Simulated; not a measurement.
Runs of the program on RbMoO3. The structure is cubic, space group Pm-3m (No. 221). Conventional cell: a = 4.053 Å, b = 4.053 Å, c = 4.053 Å, α = 90.00°, β = 90.00°, γ = 90.00°. Around Mo (site symmetry m-3m) lie 6 O at 2.03 Å. Around Rb (site symmetry m-3m) lie 12 O at 2.87 Å. Around O (site symmetry 4/mmm) lie 2 Mo at 2.03 Å. The cell comes from a database or a generator and needn't be the stable form of this composition.

```tsv
U	gap on the mesh (eV)	pressure (GPa)
Mo d U = 4 eV	none	(a)
Mo d U = 2 eV	none	-17.7
Mo d U = 5 eV	none	-17.3
Mo d U = 8 eV	none	(b)
Mo d U = 6 eV	none	-17.1
```

Alike in all rows: task band structure; level LDA+U; potentials or basis built-in PAW; no spin polarisation; cell as given; k mesh 7 × 7 × 7; cutoff (eV) 420; smearing fermi-dirac 0.05 eV.

Q: Estimate the missing entries.

A: (a) -17.4; (b) -16.7.

Caveats: an odd number of electrons without spin polarisation forces a metal; a magnetic or distorted state may lie lower; U without spin polarisation on a metal has little footing; the PAW data sets come from PBE, with cores solved anew for the run's functional, which leaves a small shift of forces and pressure.

A k mesh can miss the band edges, and the runs leave out spin-orbit coupling on Mo, Rb.

A gap of «none» marks a metal or a gap under the smearing width.

Timing: 5 timed runs behind this (LDA+U band structure; inputs of 5 atoms) took 4.2 to 5.4 s of wall time each (median 4.6 s), on 2 threads of Arm Neoverse V2. Launch command: `dft run input.yaml --threads 2 --pin off --max-ram 5632MiB --backend cpu --events-out ev --progress --plain --runs-dir out`. The hosts were shared with other jobs. The program was a development build.
